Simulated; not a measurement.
# SiO2: P on a O site, part 2 of 3

What does P on a O site do to the electrons of SiO2 (I-42d host)? The defect is relaxed in a supercell and its densities are compared with the perfect crystal's.

DFT PBE, scalar-relativistic, plane waves, PAW.

## 3. Relaxing the defect cell

Atoms within 3.2 Å of the site are nudged at random by about 0.03 Å, and the nearest get small starting moments, so that symmetry and spin can break.

input.yaml: that of step 2 with these lines changed.

```diff
@@ -13,4 +13,4 @@
     - { symbol: Si, position: [0.5, 0.5, 0.0] }
-    - { symbol: Si, position: [0.5, 0.5, 0.5] }
-    - { symbol: Si, position: [0.125, 0.375, 0.25] }
+    - { symbol: Si, position: [0.4996920663, 0.5009564085, 0.4990021854], spin: 0.5 }
+    - { symbol: Si, position: [0.1211351557, 0.3715088752, 0.2421210369], spin: 0.5 }
     - { symbol: Si, position: [0.125, 0.375, 0.75] }
@@ -22,3 +22,3 @@
     - { symbol: Si, position: [0.625, 0.875, 0.75] }
-    - { symbol: O, position: [0.3125, 0.49919, 0.375] }
+    - { symbol: P, position: [0.3179641201, 0.4973199307, 0.3786278017], spin: 0.5 }
     - { symbol: O, position: [0.3125, 0.49919, 0.875] }
@@ -30,3 +30,3 @@
     - { symbol: O, position: [0.8125, 0.99919, 0.875] }
-    - { symbol: O, position: [0.12419, 0.1875, 0.125] }
+    - { symbol: O, position: [0.1206934498, 0.1873713441, 0.1271129826], spin: 0.5 }
     - { symbol: O, position: [0.12419, 0.1875, 0.625] }
@@ -37,7 +37,7 @@
     - { symbol: O, position: [0.62419, 0.6875, 0.125] }
-    - { symbol: O, position: [0.62419, 0.6875, 0.625] }
-    - { symbol: O, position: [0.0625, 0.37581, 0.375] }
+    - { symbol: O, position: [0.6228067316, 0.6855209142, 0.6280446587], spin: 0.5 }
+    - { symbol: O, position: [0.072849098, 0.3831390528, 0.381081228], spin: 0.5 }
     - { symbol: O, position: [0.0625, 0.37581, 0.875] }
     - { symbol: O, position: [0.5625, 0.37581, 0.875] }
-    - { symbol: O, position: [0.5625, 0.37581, 0.375] }
+    - { symbol: O, position: [0.5673143346, 0.3803642689, 0.3779145793], spin: 0.5 }
     - { symbol: O, position: [0.0625, 0.87581, 0.875] }
@@ -46,5 +46,5 @@
     - { symbol: O, position: [0.5625, 0.87581, 0.875] }
-    - { symbol: O, position: [0.00081, 0.4375, 0.125] }
+    - { symbol: O, position: [0.0065611533, 0.4417400206, 0.1269247976], spin: 0.5 }
     - { symbol: O, position: [0.00081, 0.4375, 0.625] }
-    - { symbol: O, position: [0.50081, 0.4375, 0.625] }
+    - { symbol: O, position: [0.5028051654, 0.4462667918, 0.6342661808], spin: 0.5 }
     - { symbol: O, position: [0.50081, 0.4375, 0.125] }
@@ -54,2 +54,4 @@
     - { symbol: O, position: [0.50081, 0.9375, 0.625] }
+magnetization:
+  spin_polarized: true
 basis:
@@ -67,5 +69,10 @@
   stress: false
-  eigenvalues: true
+  eigenvalues: false
   bader: false
-  write_density: true
+  write_density: false
   volumetric_format: npy
+  populations: true
+relax:
+  adjacent_minimum: "off"
+  max_steps: 30
+  f_tol: 0.05
```

Run with:

```bash
> dft run input.yaml --threads 4 --pin off --max-ram 10240MiB --backend cpu --events-out ev --progress --plain --runs-dir out
```

What it wrote:

```text
settings of this run that can trade accuracy for cost: output.eigenvalues: false. Do not mix this run's numbers with those of runs without the same settings; the input reference describes each key
Warning: RAYON_NUM_THREADS=4 ignored (pool sized by the plan → 4); use --threads N
Engine: dft, aarch64-unknown-linux-gnu
Pseudopotentials: kind: paw
Pseudopotential: Si, paw, valence charge 4, recommended cutoff 420 eV (normal), Si.paw
Pseudopotential: P, paw, valence charge 5, recommended cutoff 420 eV (normal), P.paw
Pseudopotential: O, paw, valence charge 6, recommended cutoff 420 eV (normal), O.paw
Functional definition: PBE
  parameter kappa = 0.804
  parameter beta = 0.06672455060314922
  exchange = pbe_x(kappa = kappa, mu = beta*pi^2/3)
  correlation = pbe_c(beta = beta)
Crystal: 48 atoms, lattice volume = 675.251 Å³
Basis set: ecut = 420 eV, 13185 PW (Γ), exchange–correlation on 128×128×144 points (8 copies of the dense FFT grid, shifted against one another)
Bands: 178, of which v1, the nominal top of the filled ones, is band 128 counted from 1 (127 counted from 0)
Symmetry: 1 space group operations
Space group: P1 (ITA 1), of the structure as read, at distance tolerance 8.8e-5 Å
Magnetic group: BNS 1.1 (UNI 1), of the structure as read, at distance tolerance 8.8e-5 Å
k-points: 8
Non-local potential: Si, projectors of the file, l = 0: 2, l = 1: 2, l = 2: 2
Non-local potential: P, projectors of the file, l = 0: 2, l = 1: 2, l = 2: 2
Non-local potential: O, projectors of the file, l = 0: 2, l = 1: 2, l = 2: 1
PAW form: soft (Blöchl's): semilocal exchange-correlation on the pseudo side does not see the compensation charge
PAW one-centre angular grid: Si, 110 points (default); XC on 64 Gauss nodes
PAW one-centre angular grid: P, 110 points (default); XC on 64 Gauss nodes
PAW one-centre angular grid: O, 110 points (default); XC on 64 Gauss nodes
Initial density: superposition of atomic densities (chi_scale 0.1, normalization cell, long waves kept (reshape's long-wave potential 0.43 eV rms))
Starting moments: Σ|m| = 4.5 μB on 9 of 48 sites
Initial wavefunctions: pseudopotential atomic-orbital guess
Functional: x = pbe(κ = 0.804, μ = 0.2195149727645171), c = pbe(β = 0.06672455060314922)
SCF iter   1: F=—  HF=-28585.977724 eV  |F-HF|=—  |Δ(HF+E_count)|=         —  Δρ=6.49e-2 (↑5.69e-2 ↓6.49e-2)  dr2=9.58e1  dr2_m=1.01e0  M=0.959 μB ∫|m|=1.184 μB  β_m=0.30  ethr=3.10e-3  ⟨swp⟩=8.4  Hψ=15550  notcnv=0  defer=345
preconditioner: auto → Resta (q_TF=auto, 2.320 Å⁻¹)  ε∞=2.7  [insulator: Δε(μ)=0.089 eV  Ē_g=17.554 eV  σ=0.050 eV  W_gap=0.79  n_scr=144 (ndim 8)  ℏωp=22.8 eV  f_vac=0.093  D(μ)=5.96/eV (n_scr^D=22)  ε∞_Penn≈2.7]
spin=Collinear: Resta preconditioning applied to the charge; magnetization (m = ρ↑ − ρ↓) channel mixes plain (no charge-response kernel on spin).
SCF iter   2: F=—  HF=-28563.095567 eV  |F-HF|=—  |Δ(HF+E_count)|=    2.29e1  Δρ=3.25e-2 (↑2.75e-2 ↓3.25e-2)  dr2=2.37e1  dr2_m=5.31e-1  M=1.000 μB ∫|m|=1.186 μB  β_m=0.30  ethr=3.10e-3  ⟨swp⟩=3.9  Hψ=5653  notcnv=0  defer=706
SCF iter   3: F=—  HF=-28557.387005 eV  |F-HF|=—  |Δ(HF+E_count)|=    5.71e0  Δρ=1.64e-2 (↑1.62e-2 ↓1.64e-2)  dr2=3.17e0  dr2_m=3.23e-1  M=1.000 μB ∫|m|=1.176 μB  β_m=0.30  ethr=3.10e-3  ⟨swp⟩=4.3  Hψ=4889  notcnv=0  defer=698
SCF iter   4: F=—  HF=-28557.201600 eV  |F-HF|=—  |Δ(HF+E_count)|=   1.85e-1  Δρ=7.21e-3 (↑7.21e-3 ↓5.84e-3)  dr2=2.50e-1  dr2_m=1.95e-1  M=1.000 μB ∫|m|=1.158 μB  β_m=0.30  ethr=1.24e-3  ⟨swp⟩=4.3  Hψ=5133  notcnv=0  defer=685
SCF iter   5: F=—  HF=-28557.276661 eV  |F-HF|=—  |Δ(HF+E_count)|=   7.51e-2  Δρ=4.52e-3 (↑4.52e-3 ↓4.33e-3)  dr2=8.47e-2  dr2_m=1.06e-1  M=1.000 μB ∫|m|=1.134 μB  β_m=0.30  ethr=9.80e-5  ⟨swp⟩=2.6  Hψ=4266  notcnv=0  defer=685
SCF iter   6: F=—  HF=-28557.330268 eV  |F-HF|=—  |Δ(HF+E_count)|=   5.36e-2  Δρ=3.08e-3 (↑3.04e-3 ↓3.08e-3)  dr2=6.05e-3  dr2_m=5.61e-2  M=1.000 μB ∫|m|=1.117 μB  β_m=0.30  ethr=3.32e-5  ⟨swp⟩=3.7  Hψ=3936  notcnv=0  defer=685
SCF iter   7: F=—  HF=-28557.352635 eV  |F-HF|=—  |Δ(HF+E_count)|=   2.24e-2  Δρ=2.29e-3 (↑2.26e-3 ↓2.29e-3)  dr2=2.28e-3  dr2_m=3.14e-2  M=1.000 μB ∫|m|=1.107 μB  β_m=0.30  ethr=2.37e-6  ⟨swp⟩=2.8  Hψ=4874  notcnv=0  defer=684
Mixer restart at iter 7: flushing history
spin-set hold released at iteration 7 (site moments contracting): the magnetisation degrees of freedom join the quasi-Newton model from the next iteration; the mixer history was flushed
SCF iter   8: F=—  HF=-28557.364209 eV  |F-HF|=—  |Δ(HF+E_count)|=   1.16e-2  Δρ=1.73e-3 (↑1.69e-3 ↓1.73e-3)  dr2=1.44e-3  dr2_m=1.78e-2  M=1.000 μB ∫|m|=1.099 μB  β_m=0.65  ethr=8.96e-7  ⟨swp⟩=2.5  Hψ=3877  notcnv=0  defer=684
SCF iter   9: F=—  HF=-28557.380280 eV  |F-HF|=—  |Δ(HF+E_count)|=   1.61e-2  Δρ=1.15e-4 (↑1.15e-4 ↓9.83e-5)  dr2=1.20e-4  dr2_m=4.40e-5  M=1.000 μB ∫|m|=1.081 μB  β_m=0.74  ethr=5.64e-7  ⟨swp⟩=3.4  Hψ=5892  notcnv=0  defer=684
SCF iter  10: F=—  HF=-28557.380378 eV  |F-HF|=—  |Δ(HF+E_count)|=   9.81e-5  Δρ=6.47e-5 (↑4.72e-5 ↓6.47e-5)  dr2=5.43e-5  dr2_m=5.08e-6  M=1.000 μB ∫|m|=1.080 μB  β_m=0.69  ethr=2.45e-8  ⟨swp⟩=3.0  Hψ=9901  notcnv=0
SCF iter  11: F=—  HF=-28557.380381 eV  |F-HF|=—  |Δ(HF+E_count)|=   3.04e-6  Δρ=1.77e-5 (↑1.77e-5 ↓1.24e-5)  dr2=4.34e-6  dr2_m=3.87e-7  M=1.000 μB ∫|m|=1.079 μB  β_m=0.73  ethr=2.13e-8  ⟨swp⟩=4.1  Hψ=8172  notcnv=0
SCF iter  12: F=-28557.380383 eV  HF=-28557.380383 eV  |F-HF|=5.14e-8  |Δ(HF+E_count)|=   2.48e-6  Δρ=6.47e-6 (↑5.06e-6 ↓6.47e-6)  dr2=7.56e-7  dr2_m=2.69e-8  M=1.000 μB ∫|m|=1.079 μB  ethr=1.70e-9  ⟨swp⟩=3.0  Hψ=6525  notcnv=0
SCF 1 converged in 12 iterations: F = -28557.380383 eV  dr2 = 7.56e-7
relax step   1: F+E_penalty+E_count = -28557.38038317 eV  Δ(F+E_penalty+E_count) = +0.000e0 eV  max|allowed force component| = 2.325e1 eV/Å  Δτ_max = 0.0000 Å  (12 SCF iters, dr2 threshold 6.25e-5 eV, accepted)
[... 15 lines left out ...]
relax step   2: F+E_penalty+E_count = -28566.05845213 eV  Δ(F+E_penalty+E_count) = -8.678e0 eV  max|allowed force component| = 8.097e0 eV/Å  Δτ_max = 0.1985 Å  (7 SCF iters, dr2 threshold 1.00e-4 eV, accepted)
[... 21 lines left out ...]
relax step   4: F+E_penalty+E_count = -28568.67375258 eV  Δ(F+E_penalty+E_count) = -7.892e-1 eV  max|allowed force component| = 1.537e0 eV/Å  Δτ_max = 0.1950 Å  (6 SCF iters, dr2 threshold 1.00e-4 eV, accepted)
[... 21 lines left out ...]
relax step   6: F+E_penalty+E_count = -28569.36067988 eV  Δ(F+E_penalty+E_count) = -1.985e-1 eV  max|allowed force component| = 3.955e-1 eV/Å  Δτ_max = 0.1954 Å  (7 SCF iters, dr2 threshold 8.60e-5 eV, accepted)
[... 22 lines left out ...]
relax step   8: F+E_penalty+E_count = -28569.38473134 eV  Δ(F+E_penalty+E_count) = -9.048e-4 eV  max|allowed force component| = 1.881e-2 eV/Å  Δτ_max = 0.0152 Å  (8 SCF iters, accepted)
SCF converged after 8 iterations
Magnetization: 1.0000 μB (128.0000 up, 127.0000 down)
Absolute magnetization: 1.0883 μB (∫|ρ↑−ρ↓|, with the PAW one-centre terms)
Spin contamination: 0.0047 ħ² per cell (⟨S²⟩ above its minimum at these occupations)
Per-site moments (μB) at R_I (Å): [(0.0002663161895364095, 0.669151305558554), (1.961581228920084e-5, 0.6693692639459167), (4.90897643038816e-5, 0.6656417329765012), (4.35899155615637e-6, 0.6699164614452956), (5.659687821413298e-5, 0.6694390834061991), (-4.688846872088535e-5, 0.6673442126167979), (3.108060065247442e-5, 0.6708011691800191), (-0.000962133376072366, 0.6737810209530904), (-0.000938240495081991, 0.6737226397377567), (4.559846954019411e-6, 0.6698785728830272), (0.0002549444116415355, 0.6691087297573399), (5.8009161708886346e-5, 0.6694612162959819), (2.964032011243399e-5, 0.6708373629221597), (4.9494241739554377e-5, 0.6656328896167875), (1.8241293719880537e-5, 0.6693676692235698), (-4.870565094351114e-5, 0.6673663524710687), (0.33771285409440704, 0.9039922980110958), (6.417194109122842e-5, 0.6708011691800191), (8.827379580188346e-5, 0.6673442126167979), (0.00015502894709684527, 0.6722546280411114), (6.338428531110779e-5, 0.6708373629221597), (-0.00038719243615151585, 0.6656328896167875), (0.0001954052283049844, 0.6693676692235698), (9.862356385534944e-5, 0.6673663524710687), (0.004810007710519008, 0.6729030362531934), (2.1275778189137507e-5, 0.6723772944224778), (0.0005640900110801249, 0.6691087297573399), (0.00012893543190937312, 0.6694612162959819), (0.005463947113640076, 0.6714492342119411), (0.004246937354394089, 0.670104139803649), (1.1056065979353395e-5, 0.671284608242599), (0.004562840788708364, 0.6739150145130913), (0.013951201353453135, 0.670343142626949), (0.0010436992532875606, 0.6701611252308232), (0.00019879672032783427, 0.6707435571528853), (0.014090843896146305, 0.6704001566905992), (0.0001954179516198316, 0.6707815716391263), (0.002092739458602166, 0.6712255829976743), (0.002037750431854073, 0.6712031534036156), (0.0010029691240544133, 0.6701352886910404), (0.00452719904011058, 0.6739403854279393), (0.00013057347837140798, 0.6694390834061991), (0.004651562555974554, 0.6729612277847243), (0.0056625372453003135, 0.6714810734822936), (9.805594126490959e-6, 0.6712709149355074), (0.0005594853382607929, 0.669151305558554), (2.1090293948429934e-5, 0.6723820608220817), (0.004591296823321015, 0.6701771427283159)]
Free energy (F): -28569.384731 eV
Harris-Foulkes:  -28569.384731 eV  (|F-HF|=1.42e-9)
Internal energy: -28569.384731 eV  (E = F + TS)
E sigma→0 (E₀):  -28569.384731 eV
Fermi energy:    3.798650 eV
--- Per-component energies (eV) ---
  E_band       = -1273.832217
  E_kinetic    = 6321.646673
  E_local      = -16948.703033  (includes V_loc(G=0)·N_el)
  E_nonlocal   = 1908.916024
  E_hartree    = 6197.554353
  E_xc         = -3255.528028
  E_vxc        = -3759.279499  (∫ρ·V_xc dr)
  E_paw        = -13706.123955  (= ΣΔE_a)
  E_vpaw       = -1191.601798  (= ΣTr[D̂ρ^β])
  E_aug_tail   = 0.080045  (compensation charges beyond the density's cutoff)
  E_ewald      = -9087.226811
  E_smearing   = -0.000000  (= −TS)
  E_closure    = 0.000000  (closes the sum)
  Σ components = -28569.384731   (vs F -28569.384731, Δ=0.00e0)
--- Forces (eV/Å), atoms counted from 1 ---
  atom   1  Si     0.00874034    -0.00083936    -0.00210679
  atom   2  Si    -0.00061403    -0.00178382    -0.00371634
  atom   3  Si     0.00147322    -0.00018320    -0.00531767
  atom   4  Si    -0.00069854    -0.00167801     0.00273826
  atom   5  Si    -0.00402935     0.00297780    -0.00087264
  atom   6  Si     0.00495009     0.00240473    -0.00150893
  atom   7  Si    -0.00307005     0.00141856     0.00130886
  atom   8  Si    -0.00503645    -0.01021868    -0.00462447
  atom   9  Si     0.00766671    -0.01244468     0.00585020
  atom  10  Si     0.00117139    -0.00162215    -0.00253423
  atom  11  Si    -0.00671418     0.00216147     0.00290167
  atom  12  Si     0.00115838     0.00371275     0.00046156
  atom  13  Si     0.00274603     0.00168082    -0.00049503
  atom  14  Si    -0.00119322    -0.00272218     0.00391121
  atom  15  Si     0.00056964    -0.00247592     0.00378586
  atom  16  Si    -0.00638954    -0.00314640    -0.00045339
  atom  17  P      0.00318815     0.01881013     0.00186246
  atom  18  O      0.00096358    -0.00236985     0.00234193
  atom  19  O     -0.00087187     0.00027984    -0.00142101
  atom  20  O     -0.00033436    -0.00145626    -0.00051465
  atom  21  O     -0.00187004    -0.00236243    -0.00199240
  atom  22  O     -0.00006814     0.00017805     0.00005834
  atom  23  O      0.00003081     0.00134292     0.00066112
  atom  24  O      0.00042758     0.00193525     0.00067889
  atom  25  O     -0.00226275    -0.00005072    -0.00111140
  atom  26  O      0.00003009     0.00274798     0.00164672
  atom  27  O      0.00058563    -0.00383612    -0.00051335
  atom  28  O      0.00182194    -0.00174387    -0.00192222
  atom  29  O      0.00107161     0.00035040     0.00101426
  atom  30  O     -0.00289595     0.00752623    -0.00428907
  atom  31  O     -0.00001179     0.00167641     0.00010269
  atom  32  O     -0.00279164    -0.00034785    -0.00612596
  atom  33  O      0.00133320    -0.00082911    -0.00160261
  atom  34  O     -0.00223742    -0.00027013     0.00285161
  atom  35  O      0.00124359     0.00051465    -0.00255729
  atom  36  O     -0.00162731    -0.00003529     0.00127757
  atom  37  O     -0.00207335     0.00068636     0.00331674
  atom  38  O      0.00264135    -0.00236647     0.00300744
  atom  39  O     -0.00154749    -0.00173508    -0.00350164
  atom  40  O      0.00246069    -0.00062773    -0.00296814
  atom  41  O      0.00115087    -0.00232696     0.00593871
  atom  42  O     -0.00128855    -0.00227252     0.00152871
  atom  43  O      0.00069062    -0.00185406    -0.00032183
  atom  44  O     -0.00099289    -0.00041464    -0.00089920
  atom  45  O      0.00015178     0.00094035     0.00020953
  atom  46  O     -0.00057685    -0.00150808     0.00053134
  atom  47  O      0.00055841     0.00323925    -0.00244791
  atom  48  O      0.00236227     0.00892787     0.00584349
  max |Σ_I F_I| component: 1.10e-5 eV/Å
--- Relaxed structure (8 steps of the walk, 8 accepted, 0 SCFs on fresh bases) ---
  F+E_penalty+E_count = -28569.38473134 eV   max|allowed force component| = 1.881e-2 eV/Å
  atoms:
    - { symbol: Si, position: [0.023504556686102948, 0.008792058897350316, 0.0175681434061052] }
    - { symbol: Si, position: [0.0011567082335657841, -0.004896855732413746, 0.499732898767623] }
    - { symbol: Si, position: [0.5054547312768499, -0.012099868770273414, 0.5051065314936244] }
    - { symbol: Si, position: [0.5117476190707931, 0.0064408338246858855, 0.014003060051071773] }
    - { symbol: Si, position: [-0.0019597211319597463, 0.5031983372712049, 0.4946143932322926] }
    - { symbol: Si, position: [-0.030047791472687654, 0.4799911853050513, -0.029581571245960385] }
    - { symbol: Si, position: [0.4890145557856317, 0.4959799432902673, -0.006069176279790294] }
    - { symbol: Si, position: [0.518558196713812, 0.5207815629120653, 0.5206921785037436] }
    - { symbol: Si, position: [0.10730238146522071, 0.3755959746325881, 0.22997377534316857] }
    - { symbol: Si, position: [0.11407438797960973, 0.36798908054467727, 0.7370590687121092] }
    - { symbol: Si, position: [0.6019187631295466, 0.3664501280602334, 0.7330563056394656] }
    - { symbol: Si, position: [0.6283117958018174, 0.3840021178265782, 0.25652782911281896] }
    - { symbol: Si, position: [0.1368507882818711, 0.8777015566392664, 0.75712563229145] }
    - { symbol: Si, position: [0.12020198301595958, 0.8582739205466465, 0.24554938252592262] }
    - { symbol: Si, position: [0.6247940131630326, 0.8707653547720482, 0.25120505018656125] }
    - { symbol: Si, position: [0.6554819013302198, 0.8848529120897664, 0.7802712665878013] }
    - { symbol: P, position: [0.31312884082914305, 0.5976865080146451, 0.37466702840251054] }
    - { symbol: O, position: [0.3002494454165946, 0.49855195297961685, 0.8754569971933962] }
    - { symbol: O, position: [0.7877421886875786, 0.492724190693105, 0.8520031023337743] }
    - { symbol: O, position: [0.8131388935470379, 0.5137720997132286, 0.37547180451108314] }
    - { symbol: O, position: [0.32557774186440935, 0.9989869777608269, 0.8759791891177157] }
    - { symbol: O, position: [0.31287848826645204, 0.9686712085466562, 0.3751427680806573] }
    - { symbol: O, position: [0.8129668635087514, 0.9938048871223988, 0.37538375930700224] }
    - { symbol: O, position: [0.8376445726277555, 1.016086546744228, 0.8986595647302251] }
    - { symbol: O, position: [0.14644961285219493, 0.19791122095967, 0.13948973766656705] }
    - { symbol: O, position: [0.1238522159074727, 0.18317858488130248, 0.6159039106642551] }
    - { symbol: O, position: [0.6087886022484782, 0.18141964888872225, 0.6117633714811829] }
    - { symbol: O, position: [0.6328084427292417, 0.19597171745941405, 0.14016762427236565] }
    - { symbol: O, position: [0.13073141576170633, 0.6880592475757412, 0.6280038989017981] }
    - { symbol: O, position: [0.09621014828019289, 0.6679401703098893, 0.10096915947033892] }
    - { symbol: O, position: [0.6160553583407117, 0.6824955006689154, 0.11599610230126586] }
    - { symbol: O, position: [0.6696660396621585, 0.6973557368616838, 0.6741385884437229] }
    - { symbol: O, position: [0.05283750822047403, 0.37635504989895435, 0.3619142666947824] }
    - { symbol: O, position: [0.03677059381544673, 0.3591909645725939, 0.8475726149555626] }
    - { symbol: O, position: [0.5426942053562441, 0.367074688472973, 0.8608601800985307] }
    - { symbol: O, position: [0.5737225782554731, 0.38981333591778444, 0.3893716620364241] }
    - { symbol: O, position: [0.08271634668012329, 0.8815493924040257, 0.889771375145495] }
    - { symbol: O, position: [0.05462947479638933, 0.8609372116260591, 0.36956779212443736] }
    - { symbol: O, position: [0.571493184436221, 0.8667949853783256, 0.38149880296165173] }
    - { symbol: O, position: [0.5886339907471184, 0.8869212135825153, 0.903093157220818] }
    - { symbol: O, position: [-0.04405474984536869, 0.39884141492430525, 0.07680208363063178] }
    - { symbol: O, position: [-0.006618702321802616, 0.43151094492548797, 0.6108952273222585] }
    - { symbol: O, position: [0.47903416270187665, 0.43355790637500735, 0.6109713592882924] }
    - { symbol: O, position: [0.4955037192517263, 0.43544870358228077, 0.12316952297879245] }
    - { symbol: O, position: [0.009840632832488538, 0.9420401244771275, 0.6349142934540458] }
    - { symbol: O, position: [0.01679874742725431, 0.94527135072366, 0.13909379081884868] }
    - { symbol: O, position: [0.5020221935039548, 0.9427049107985718, 0.13512265280861357] }
    - { symbol: O, position: [0.5290436490831139, 0.941930967850539, 0.6494452942549436] }
--- Löwdin populations: 48 sites ---
  site symbol       q [e]    m [muB]
     0     Si      2.2116    -0.0000
     1     Si      2.2044    -0.0000
     2     Si      2.2095    -0.0004
     3     Si      2.2031    -0.0001
     4     Si      2.2096    -0.0008
     5     Si      2.2207    -0.0003
     6     Si      2.2050     0.0001
     7     Si      2.5264     0.0091
     8     Si      2.5262     0.0093
     9     Si      2.2030    -0.0001
    10     Si      2.2116    -0.0000
    11     Si      2.2098    -0.0008
    12     Si      2.2050     0.0001
    13     Si      2.2094    -0.0003
    14     Si      2.2045    -0.0000
    15     Si      2.2206    -0.0003
    16      P      5.1266     0.8834
    17      O      6.7865     0.0000
    18      O      6.7845     0.0001
    19      O      6.7864     0.0002
    20      O      6.7865     0.0000
    21      O      6.7908    -0.0004
    22      O      6.7872     0.0002
    23      O      6.7845     0.0001
    24      O      6.7756     0.0063
    25      O      6.7856     0.0000
    26      O      6.7857     0.0007
    27      O      6.7862     0.0001
    28      O      6.7862     0.0053
    29      O      6.7840     0.0050
    30      O      6.7855     0.0000
    31      O      6.7748     0.0064
    32      O      6.7737     0.0168
    33      O      6.7876     0.0011
    34      O      6.7831     0.0002
    35      O      6.7737     0.0170
    36      O      6.7831     0.0002
    37      O      6.7875     0.0022
    38      O      6.7874     0.0021
    39      O      6.7876     0.0010
    40      O      6.7748     0.0064
    41      O      6.7862     0.0001
    42      O      6.7756     0.0061
    43      O      6.7861     0.0055
    44      O      6.7855     0.0000
    45      O      6.7856     0.0007
    46      O      6.7856     0.0000
    47      O      6.7839     0.0054
  spilling = 0.014103 (of n_electrons = 255.000000)
settings of this run that can trade accuracy for cost: output.eigenvalues: false. Do not mix this run's numbers with those of runs without the same settings; the input reference describes each key
```

Wall time 4.2 min (4 threads of Arm Neoverse V2, shared host); peak memory 3.4 GiB.

| step | energy from step 1 (eV) | largest force component (eV/Å) |
| --- | --- | --- |
| 1 | 0.000 | 23.246 |
| 2 | -8.678 | 8.097 |
| 3 | -10.504 | 4.366 |
| 4 | -11.293 | 1.537 |
| 5 | -11.782 | 0.833 |
| 6 | -11.980 | 0.395 |
| 7 | -12.003 | 0.060 |
| 8 | -12.004 | 0.019 |

(Continued in part 3 of 3.)
